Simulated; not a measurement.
# NaF: trial inputs

Aim: change settings of a sound input for NaF at random, sound and unsound, see how each run ends, and step back from each failure until it runs.

Computed with an electronic-structure code (DFT PBE, scalar-relativistic, plane waves, PAW for the reference; the trials change it, as their inputs show, unless a step's input says otherwise).

16 further runs of the same task are left out: 5 that didn't finish, 11 set aside as unsound or not needed.

## (1) The system as given

Symmetry: Fm-3m, No. 225, cubic system. Conventional cell: a = 4.572 Å, b = 4.572 Å, c = 4.572 Å, α = 90.00°, β = 90.00°, γ = 90.00°. Na (site symmetry m-3m) has 6 F at 2.29 Å as nearest neighbours. F (site symmetry m-3m) is surrounded by 6 Na at 2.29 Å.

Structure file:

```
CELL_PARAMETERS angstrom
0.00000 2.28589 2.28589
2.28589 0.00000 2.28589
2.28589 2.28589 0.00000
ATOMIC_POSITIONS crystal
Na 0.00000 0.00000 0.00000
F 0.50000 0.50000 0.50000
```

Source of the structure: the Materials Project (structure only). It is taken as it stands there.

## (2) The reference input

The input, input.yaml:

```yaml
crystal:
  lattice:
    - [0.0, 2.2858943317, 2.2858943317]
    - [2.2858943317, 0.0, 2.2858943317]
    - [2.2858943317, 2.2858943317, 0.0]
  atoms:
    - { symbol: Na, position: [0.0, 0.0, 0.0] }
    - { symbol: F, position: [0.5, 0.5, 0.5] }
basis:
  ecutwfc: 420
kpoints:
  mp_grid: { grid: [8, 8, 8] }
hamiltonian:
  xc: pbe
scf:
  occupations: { method: gaussian, width: 0.1 }
output:
  forces: true
  stress: true
  eigenvalues: true
```

Its results, from an earlier run: -1148.7019 eV/atom at zero smearing, pressure 4.53 GPa, largest force 0.000 eV/Å, gap on the mesh 6.54 eV, in 6 SCF cycles and 1.7 s.

Settings here are deliberately varied, not converged. Energies are extrapolated to zero smearing. Many trials also carry a cap on SCF cycles, which stays when other changes are undone.

## (3) Trial 1

input.yaml: that of step 2 with these lines changed.

```diff
@@ -7,3 +7,4 @@
     - { symbol: Na, position: [0.0, 0.0, 0.0] }
-    - { symbol: F, position: [0.5, 0.5, 0.5] }
+    - { symbol: F, position: [0.5437465541, 0.5437465541, 0.4562534459] }
+total_charge: -2
 basis:
@@ -16,2 +17,4 @@
   occupations: { method: gaussian, width: 0.1 }
+  max_iter: 80
+  convergence: { dr2_threshold: "1e-4 eV" }
 output:
```

Run with:

```sh
> dft run input.yaml --threads 1 --pin off --max-ram 1331MiB --backend cpu --events-out ev --progress --plain --runs-dir out
```

Standard output, cut to the lines that bear on the results:

```text
Warning: scf.convergence.dr2_threshold = 1e-4 eV is looser than this run's default, which is 1e-7 eV or tighter. The error in the forces grows as the threshold's square root, so leave the key out unless less accurate forces are enough
Warning: output.stress: scf.convergence.dr2_threshold = 1e-4 eV is looser than the 2e-10 eV advised for a printed stress (1e-10 eV for each atom of the cell: 2). What an SCF threshold leaves in a stress goes as its square root, and in the free energy as the threshold itself, and one [...]
Warning: RAYON_NUM_THREADS=1 ignored (pool sized by the plan → 1); use --threads N
[...]
Pseudopotentials: kind: paw
Pseudopotential: Na, paw, valence charge 9, recommended cutoff 420 eV (normal), Na.paw
Pseudopotential: F, paw, valence charge 7, recommended cutoff 420 eV (normal), F.paw
Functional definition: PBE
[...]
Crystal: 2 atoms, lattice volume = 23.889 Å³
Basis set: ecut = 420 eV, 459 PW (Γ), exchange–correlation on 48×48×48 points (8 copies of the dense FFT grid, shifted against one another)
Bands: 13, of which v1, the nominal top of the filled ones, is band 9 counted from 1 (8 counted from 0)
Symmetry: 8 space group operations
Space group: I4mm (ITA 107), of the structure as read, at distance tolerance 2.9e-5 Å
k-points: 59 of 512 (time reversal used)
[...]
SCF iter   1: F=—  HF=-2288.895773 eV  |F-HF|=—  |Δ(HF+E_count)|=         —  Δρ=5.02e-1  dr2=4.09e1  ethr=1.77e-3  ⟨swp⟩=4.7  Hψ=3819  notcnv=0
[...]
SCF iter   7: F=-2275.439874 eV  HF=-2275.439873 eV  |F-HF|=3.15e-7  |Δ(HF+E_count)|=   1.23e-5  Δρ=1.34e-4  dr2=1.94e-6  ethr=4.18e-7  ⟨swp⟩=6.0  Hψ=3787  notcnv=0
[...]
SCF converged after 7 iterations
Free energy (F): -2275.439874 eV
[...]
E sigma→0 (E₀):  -2275.436639 eV
Entropy (-TS):   -0.006469 eV (-3.234 meV/atom)
Fermi energy:    12.269730 eV
[...]
--- Forces (eV/Å), atoms counted from 1 ---
  atom   1  Na     0.00000000     0.00000000     0.00784699
  atom   2  F     -0.00000000    -0.00000000    -0.00775122
[...]
--- Stress (GPa, compression-positive) ---
       26.711837       0.000000       0.000000
        0.000000      26.711837       0.000000
        0.000000       0.000000      32.077423
  P = ⅓ Tr σ = 28.5004 GPa (285.004 kbar)
--- Band table (eV; the first three rows and the last of 59) ---
  k-point 0: bands = ["-46.4567", "-18.4926", "-18.2563", "-18.2563", "-18.0471", "0.9950", "0.9950", "1.0059", "5.5532", "18.3109", "18.4107", "18.4107", "20.3966"]
[...]
```

Run time: 4.6 s. Hardware: 1 thread of an x86-64 CPU, shared host; peak memory 0.3 GiB.

The run converges in 7 SCF iterations on 59 irreducible k-points: pressure 28.50 GPa (with the neutralising background of the charged cell), largest force 0.008 eV/Å, no gap on the mesh. It warns that the SCF threshold is loose for the forces; that the typed SCF threshold is loose for the stress.

## (4) Trial 2

input.yaml: that of step 2 with these lines changed.

```diff
@@ -8,2 +8,3 @@
     - { symbol: F, position: [0.5, 0.5, 0.5] }
+  symmetry: { detect: true }
 basis:
@@ -13,5 +14,5 @@
 hamiltonian:
-  xc: pbe
+  xc: rpbe
 scf:
-  occupations: { method: gaussian, width: 0.1 }
+  occupations: { method: cold }
 output:
@@ -19,2 +20,2 @@
   stress: true
-  eigenvalues: true
+  eigenvalues: false
```

Run with:

```sh
> dft run input.yaml --threads 1 --pin off --max-ram 1331MiB --backend cpu --events-out ev --progress --plain --runs-dir out
```

Standard output, cut to the lines that bear on the results:

```text
[...]
SCF converged after 6 iterations
Stability not checked: this state was not tested for a lower state beside it, because cold or Methfessel-Paxton smearing, or corrected tetrahedra, fill the levels in a way that the test cannot read (fill_not_monotonic; see scf.lower_state_search)
Free energy (F): -2302.078434 eV
[...]
E sigma→0 (E₀):  -2302.078434 eV
Fermi energy:    5.058695 eV
Step filling:    the computed levels leave a gap of 6.8639 eV = 68.6 smearing widths at the electron count; against every level under it full and every level over it empty, smearing changes F+E_penalty+E_count by +0.00e0 meV and its σ→0 estimate by +0.00e0 meV
[...]
--- Forces (eV/Å), atoms counted from 1 ---
  atom   1  Na    -0.00000000     0.00000000     0.00000000
  atom   2  F      0.00000000    -0.00000000    -0.00000000
[...]
--- Stress (GPa, compression-positive) ---
        8.416045       0.000000      -0.000000
        0.000000       8.416045       0.000000
       -0.000000      -0.000000       8.416045
  P = ⅓ Tr σ = 8.4160 GPa (84.160 kbar)
settings of this run that can trade accuracy for cost: output.eigenvalues: false. Do not mix this run's numbers with those of runs without the same settings; the input reference describes each key
```

It took 1.7 s on 1 thread of an x86-64 CPU, shared host; peak memory 0.27 GiB.

The run converges in 6 SCF iterations on 29 irreducible k-points: pressure 8.42 GPa.

## (5) Trial 3

input.yaml: that of step 2 with these lines changed.

```diff
@@ -8,6 +8,7 @@
     - { symbol: F, position: [0.5, 0.5, 0.5] }
+total_charge: -1
 basis:
-  ecutwfc: 420
+  ecutwfc: 0
 kpoints:
-  mp_grid: { grid: [8, 8, 8] }
+  mp_grid: { grid: [2, 2, 2], shift: [0.25, 0.25, 0.25] }
 hamiltonian:
@@ -15,3 +16,5 @@
 scf:
-  occupations: { method: gaussian, width: 0.1 }
+  occupations: { method: fixed }
+  mixing: { ndim: 20 }
+  max_iter: 91
 output:
```

Run with:

```sh
> dft run input.yaml --threads 1 --pin off --max-ram 1331MiB --backend cpu --events-out ev --progress --plain --runs-dir out
```

Standard output:

```text
Error: invalid value for `basis.ecutwfc`: must be finite and > 0; got 0 eV
```

Run time: 0.15 s. Hardware: 1 thread, shared host; peak memory 0.08 GiB.

The program refuses the input.

## (6) Trial 3, with the wavefunction cutoff set back

input.yaml: that of step 5 with these lines changed.

```diff
@@ -10,3 +10,3 @@
 basis:
-  ecutwfc: 0
+  ecutwfc: 420
 kpoints:
```

Run with:

```sh
> dft run input.yaml --threads 1 --pin off --max-ram 1331MiB --backend cpu --events-out ev --progress --plain --runs-dir out
```

Standard output:

```text
Error: inconsistent input (scf.occupations.method, magnetization): a σ = 0 step fill (method: fixed, or a smearing width below the step floor) cannot realise an odd electron count (17) without a locked total moment — the per-k integer fill puts the same N_el/2 bands in each spin channel; set magnetization.spin_polarized: true with magnetization.spin_locking.lock_magnetization: hard and an odd magnetization.initial_magnetization (the unpaired electron then fills one channel), or use a smearing method with a finite width, such as fermi_dirac
```

It took 0.13 s on 1 thread, shared host; peak memory 0.08 GiB.

The program refuses the input.

## (7) Trial 3, with the occupations set back

input.yaml: that of step 6 with these lines changed.

```diff
@@ -16,3 +16,3 @@
 scf:
-  occupations: { method: fixed }
+  occupations: { method: gaussian, width: 0.1 }
   mixing: { ndim: 20 }
```

Run with:

```sh
> dft run input.yaml --threads 1 --pin off --max-ram 1331MiB --backend cpu --events-out ev --progress --plain --runs-dir out
```

Standard output, cut to the lines that bear on the results:

```text
Warning: crystal.symmetry: narrowed to the stabiliser of the k-point mesh — unitary ops 48 → 12; excluded 36 operations that carry the 2×2×2 mesh (shift [0.25, 0.25, 0.25]) neither onto itself nor onto its reverse (the run samples exactly the mesh kpoints.mp_grid names, as under [...]
Warning: RAYON_NUM_THREADS=1 ignored (pool sized by the plan → 1); use --threads N
[...]
Pseudopotentials: kind: paw
Pseudopotential: Na, paw, valence charge 9, recommended cutoff 420 eV (normal), Na.paw
Pseudopotential: F, paw, valence charge 7, recommended cutoff 420 eV (normal), F.paw
Functional definition: PBE
[...]
Crystal: 2 atoms, lattice volume = 23.889 Å³
Basis set: ecut = 420 eV, 459 PW (Γ), exchange–correlation on 48×48×48 points (8 copies of the dense FFT grid, shifted against one another)
Bands: 13, of which v1, the nominal top of the filled ones, is band 9 counted from 1 (8 counted from 0)
Symmetry: 12 space group operations
k-points: 4 of 8
[...]
SCF iter   1: F=—  HF=-2290.050984 eV  |F-HF|=—  |Δ(HF+E_count)|=         —  Δρ=2.42e-1  dr2=9.35e0  ethr=1.77e-3  ⟨swp⟩=4.8  Hψ=284  notcnv=0
[...]
SCF iter  10: F=-2286.998179 eV  HF=-2286.998179 eV  |F-HF|=8.26e-9  |Δ(HF+E_count)|=   6.11e-7  Δρ=6.12e-6  dr2=3.42e-9  ethr=5.88e-10  ⟨swp⟩=6.0  Hψ=254  notcnv=0
[...]
SCF converged after 10 iterations
Free energy (F): -2286.998179 eV
[...]
E sigma→0 (E₀):  -2286.988537 eV
Entropy (-TS):   -0.019283 eV (-9.641 meV/atom)
Fermi energy:    11.049036 eV
[...]
--- Forces (eV/Å), atoms counted from 1 ---
  atom   1  Na    -0.00000000    -0.00000000    -0.00000000
  atom   2  F      0.00000000     0.00000000     0.00000000
[...]
--- Stress (GPa, compression-positive) ---
       12.467867       0.305630       0.305630
        0.305630      12.467867       0.305630
        0.305630       0.305630      12.467867
  P = ⅓ Tr σ = 12.4679 GPa (124.679 kbar)
--- Band table (eV) ---
  k-point 0: bands = ["-45.9924", "-18.5009", "-17.8256", "-17.8256", "-17.6460", "0.5557", "0.8691", "0.8691", "6.9508", "17.1901", "19.4112", "19.4112", "23.5650"]
[...]
```

Run time: 1.2 s. Hardware: 1 thread of an x86-64 CPU, shared host; peak memory 0.27 GiB.

The run converges in 10 SCF iterations on 4 irreducible k-points: pressure 12.47 GPa (with the neutralising background of the charged cell), no gap on the mesh. It warns that the mesh lowers the symmetry.

(Part 1 of 2 ends here.)
